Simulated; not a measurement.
# The series with 16 electrons, Ac⁷³⁺ to Ds⁹⁴⁺

What does a rising nuclear charge do to the levels of a fixed set of electrons? The series is run ion by ion, each ion in its NIST ground configuration.

Program: a radial shooting solver on a logarithmic mesh, Libxc functionals. Level of theory: Dirac Kohn-Sham, PBE, spin-unpolarised, spherical densities, point nucleus; open shells are shared between the two j in proportion to 2j + 1. These are calculated values, not measurements, unless marked.

**1. The system**

```
electrons     : 16
ions          : Ac⁷³⁺, U⁷⁶⁺, Am⁷⁹⁺, Cf⁸²⁺, Md⁸⁵⁺, Rf⁸⁸⁺, Bh⁹¹⁺, Ds⁹⁴⁺
configuration : NIST ground configuration of each
```

In the logs a row gives level, spin channel, occupation and eigenvalue; Etot, Ekin, Encl (electron-nucleus), Eh (Hartree) and Exc are energies, all in hartree; err is the last residual, it the number of iterations.

**2. Ac⁷³⁺, [Ne] 3s2 3p4**

Input:

```text
Z 89
configuration [Ne] 3s2 3p4 4s0 3d0
relativity Dirac
functional pbe,pbe
spin unpolarised
j_filling average
nucleus point
c 137.035999084
```

What it wrote:

```text
1s1/2   1   2.0000       -4168.01384807
2s1/2   1   2.0000        -955.23232251
2p1/2   1   2.0000        -931.17106868
2p3/2   1   4.0000        -809.27051645
3s1/2   1   2.0000        -380.69030799
3p1/2   1   1.3333        -371.77004986
3p3/2   1   2.6667        -339.08292384
4s1/2   1   0.0000        -201.18824368
3d3/2   1   0.0000        -327.94459262
3d5/2   1   0.0000        -320.67900397
Etot -19099.71175719036
Ekin 24122.815657261803
Encl -44662.24040330509
Eh 1655.9594257160682
Exc -216.24643686313613
err 2.237559847832781e-09
it 13
```

Highest occupied level: 3p3/2 at -9226.9 eV.

Sizes of the orbitals, from the radial functions (bohr):

| level | occupation | energy (eV) | <r> | outermost maximum (interpolated) | 90 % within | nodes |
| --- | --- | --- | --- | --- | --- | --- |
| 2p1/2 | 2 | -25338 | 0.04784 | 0.0365 | 0.0805 | 0 |
| 2p3/2 | 4 | -22021 | 0.05737 | 0.0449 | 0.0930 | 0 |
| 3s1/2 | 2 | -10359.1 | 0.1447 | 0.138 | 0.212 | 2 |
| 3p1/2 | 1.33333 | -10116.4 | 0.1350 | 0.127 | 0.203 | 1 |
| 3p3/2 | 2.66667 | -9226.9 | 0.1494 | 0.142 | 0.222 | 1 |
| 3d3/2 | 0 | -8923.8 | 0.1271 | 0.108 | 0.194 | 0 |
| 3d5/2 | 0 | -8726.1 | 0.1315 | 0.112 | 0.200 | 0 |
| 4s1/2 | 0 | -5474.6 | 0.2725 | 0.276 | 0.385 | 3 |

The radial density on a logarithmic grid:

| r (bohr) | 4πr²ρ (e/bohr) |
| --- | --- |
| 0.000627 | 10.20 |
| 0.000870 | 16.08 |
| 0.00120 | 24.65 |
| 0.00165 | 36.95 |
| 0.00229 | 54.21 |
| 0.00315 | 75.51 |
| 0.00434 | 99.29 |
| 0.00598 | 120.9 |
| 0.00830 | 133.4 |
| 0.0114 | 130.8 |
| 0.0157 | 118.6 |
| 0.0219 | 115.0 |
| 0.0301 | 134.4 |
| 0.0415 | 152.3 |
| 0.0571 | 124.0 |
| 0.0793 | 68.03 |
| 0.109 | 53.82 |
| 0.150 | 50.60 |
| 0.209 | 19.38 |
| 0.287 | 2.130 |
| 0.396 | 0.04575 |

**3. U⁷⁶⁺, [Ne] 3s2 3p4**

Changes since step 2:

```diff
@@ -1,2 +1,2 @@
-Z 89
+Z 92
 configuration [Ne] 3s2 3p4 4s0 3d0
```

What it wrote:

```text
1s1/2   1   2.0000       -4513.10603457
2s1/2   1   2.0000       -1041.63541605
2p1/2   1   2.0000       -1015.94626503
2p3/2   1   4.0000        -872.40531070
3s1/2   1   2.0000        -414.94620194
3p1/2   1   1.3333        -405.44727525
3p3/2   1   2.6667        -366.79963846
4s1/2   1   0.0000        -219.10646673
3d3/2   1   0.0000        -355.17294323
3d5/2   1   0.0000        -346.72905894
Etot -20648.021068019967
Ekin 26669.709869276347
Encl -48825.41095652878
Eh 1735.0391658708206
Exc -227.35914663835382
err 2.1450715099389717e-09
it 13
```

The top filled level is 3p3/2, -9981.1 eV.

**4. Am⁷⁹⁺, [Ne] 3s2 3p4**

Changes since step 3:

```diff
@@ -1,2 +1,2 @@
-Z 92
+Z 95
 configuration [Ne] 3s2 3p4 4s0 3d0
```

What it wrote:

```text
1s1/2   1   2.0000       -4879.52495201
2s1/2   1   2.0000       -1134.06322088
2p1/2   1   2.0000       -1106.60759736
2p3/2   1   4.0000        -938.04497361
3s1/2   1   2.0000        -451.37091759
3p1/2   1   1.3333        -441.25136820
3p3/2   1   2.6667        -395.69533742
4s1/2   1   0.0000        -238.07338145
3d3/2   1   0.0000        -383.57388491
3d5/2   1   0.0000        -373.81008176
Etot -22286.11134551851
Ekin 29500.569481204948
Encl -53364.8459080789
Eh 1817.2480497983734
Exc -239.08296844292943
err 2.0712062294350368e-09
it 13
```

The top filled level is 3p3/2, -10767.4 eV.

**5. Cf⁸²⁺, [Ne] 3s2 3p4**

Changes since step 4:

```diff
@@ -1,2 +1,2 @@
-Z 95
+Z 98
 configuration [Ne] 3s2 3p4 4s0 3d0
```

What it wrote:

```text
1s1/2   1   2.0000       -5269.09343107
2s1/2   1   2.0000       -1233.09393148
2p1/2   1   2.0000       -1203.70947484
2p3/2   1   4.0000       -1006.20723101
3s1/2   1   2.0000        -490.13543382
3p1/2   1   1.3333        -479.34673819
3p3/2   1   2.6667        -425.78400326
4s1/2   1   0.0000        -258.15738663
3d3/2   1   0.0000        -413.16145864
3d5/2   1   0.0000        -401.92434571
Etot -24020.960010707568
Ekin 32666.0117177844
Encl -58338.462053006966
Eh 1903.0088656159733
Exc -251.51854110097435
err 2.0144103568336414e-09
it 13
```

3p3/2 is the highest filled level (-11586.2 eV).

**6. Md⁸⁵⁺, [Ne] 3s2 3p4**

Changes since step 5:

```diff
@@ -1,2 +1,2 @@
-Z 98
+Z 101
 configuration [Ne] 3s2 3p4 4s0 3d0
```

What it wrote:

```text
1s1/2   1   2.0000       -5683.98691438
2s1/2   1   2.0000       -1339.42066779
2p1/2   1   2.0000       -1307.91515725
2p3/2   1   4.0000       -1076.90939189
3s1/2   1   2.0000        -531.44262872
3p1/2   1   1.3333        -519.92815006
3p3/2   1   2.6667        -457.07997351
4s1/2   1   0.0000        -279.43897836
3d3/2   1   0.0000        -443.95017291
3d5/2   1   0.0000        -431.07399525
Etot -25860.885202414287
Ekin 36231.100546854155
Encl -63820.02878435045
Eh 1992.8352159708234
Exc -264.7921808888176
err 1.9741359986194558e-09
it 13
```

Highest occupied level: 3p3/2 at -12437.8 eV.

**7. Rf⁸⁸⁺, [Ne] 3s2 3p4**

Changes since step 6:

```diff
@@ -1,2 +1,2 @@
-Z 101
+Z 104
 configuration [Ne] 3s2 3p4 4s0 3d0
```

What it wrote:

```text
1s1/2   1   2.0000       -6126.83599934
2s1/2   1   2.0000       -1453.88542461
2p1/2   1   2.0000       -1420.02849536
2p3/2   1   4.0000       -1150.16787532
3s1/2   1   2.0000        -575.53630263
3p1/2   1   1.3333        -563.22921952
3p3/2   1   2.6667        -489.59781792
4s1/2   1   0.0000        -302.01405307
3d3/2   1   0.0000        -475.95491838
3d5/2   1   0.0000        -461.26096087
Etot -27815.936925336857
Ekin 40281.12170677882
Encl -69905.35464107271
Eh 2087.361416542839
Exc -279.06540758579786
err 1.9511366732664914e-09
it 13
```

Highest occupied level: 3p3/2 at -13322.6 eV.

**8. Bh⁹¹⁺, [Ne] 3s2 3p4**

Changes since step 7:

```diff
@@ -1,2 +1,2 @@
-Z 104
+Z 107
 configuration [Ne] 3s2 3p4 4s0 3d0
```

What it wrote:

```text
1s1/2   1   2.0000       -6600.87141745
2s1/2   1   2.0000       -1577.52720915
2p1/2   1   2.0000       -1541.03877812
2p3/2   1   4.0000       -1225.99752991
3s1/2   1   2.0000        -622.71387524
3p1/2   1   1.3333        -609.53433686
3p3/2   1   2.6667        -523.35215409
4s1/2   1   0.0000        -325.99852969
3d3/2   1   0.0000        -509.19083591
3d5/2   1   0.0000        -492.48683980
Etot -29898.45104310932
Ekin 44930.45980462435
Encl -76721.74763220784
Eh 2187.386040092618
Exc -294.5492556184397
err 1.9496775961911645e-09
it 13
```

The top filled level is 3p3/2, -14241.1 eV.

**9. Ds⁹⁴⁺, [Ne] 3s2 3p4**

Changes since step 8:

```diff
@@ -1,2 +1,2 @@
-Z 107
+Z 110
 configuration [Ne] 3s2 3p4 4s0 3d0
```

What it wrote:

```text
1s1/2   1   2.0000       -7110.13523575
2s1/2   1   2.0000       -1711.65237531
2p1/2   1   2.0000       -1672.18600139
2p3/2   1   4.0000       -1304.41063127
3s1/2   1   2.0000        -673.34479316
3p1/2   1   1.3333        -659.19590444
3p3/2   1   2.6667        -558.35736705
4s1/2   1   0.0000        -351.53501341
3d3/2   1   0.0000        -543.67311188
3d5/2   1   0.0000        -524.75272376
Etot -32123.857906495723
Ekin 50336.75957543582
Encl -84443.02837550738
Eh 2293.937427094728
Exc -311.52653351889137
err 1.9807825251756587e-09
it 13
```

The top filled level is 3p3/2, -15193.7 eV.

**10. Summary of results**

| ion | E (hartree) | ε(3p1/2) (eV) | ε(3p3/2) (eV) | ε(3d3/2, empty) (eV) | ε(3d5/2, empty) (eV) | ε(4s1/2, empty) (eV) | <r>(3p3/2) (bohr) |
| --- | --- | --- | --- | --- | --- | --- | --- |
| Ac⁷³⁺ | -19099.7118 | -10116.4 | -9226.9 | -8923.8 | -8726.1 | -5474.6 | 0.1494 |
| U⁷⁶⁺ | -20648.0211 | -11032.8 | -9981.1 | -9664.7 | -9435.0 | -5962.2 | 0.1436 |
| Am⁷⁹⁺ | -22286.1113 | -12007.1 | -10767.4 | -10437.6 | -10171.9 | -6478.3 | 0.1382 |
| Cf⁸²⁺ | -24020.9600 | -13043.7 | -11586.2 | -11242.7 | -10936.9 | -7024.8 | 0.1331 |
| Md⁸⁵⁺ | -25860.8852 | -14148.0 | -12437.8 | -12080.5 | -11730.1 | -7603.9 | 0.1284 |
| Rf⁸⁸⁺ | -27815.9369 | -15326.2 | -13322.6 | -12951.4 | -12551.6 | -8218.2 | 0.1239 |
| Bh⁹¹⁺ | -29898.4510 | -16586.3 | -14241.1 | -13855.8 | -13401.2 | -8870.9 | 0.1197 |
| Ds⁹⁴⁺ | -32123.8579 | -17937.6 | -15193.7 | -14794.1 | -14279.2 | -9565.8 | 0.1158 |

From Ac⁷³⁺ to Ds⁹⁴⁺ the 3p3/2 level deepens by a factor 1.65 and shrinks by a factor 1.29. The order of these tabulated levels, which need not hold every outer shell, does not change along the series.

Timing: 8 timed runs behind this took 0.09 to 0.13 s of wall time each (median 0.11 s), on one thread (processor not recorded).
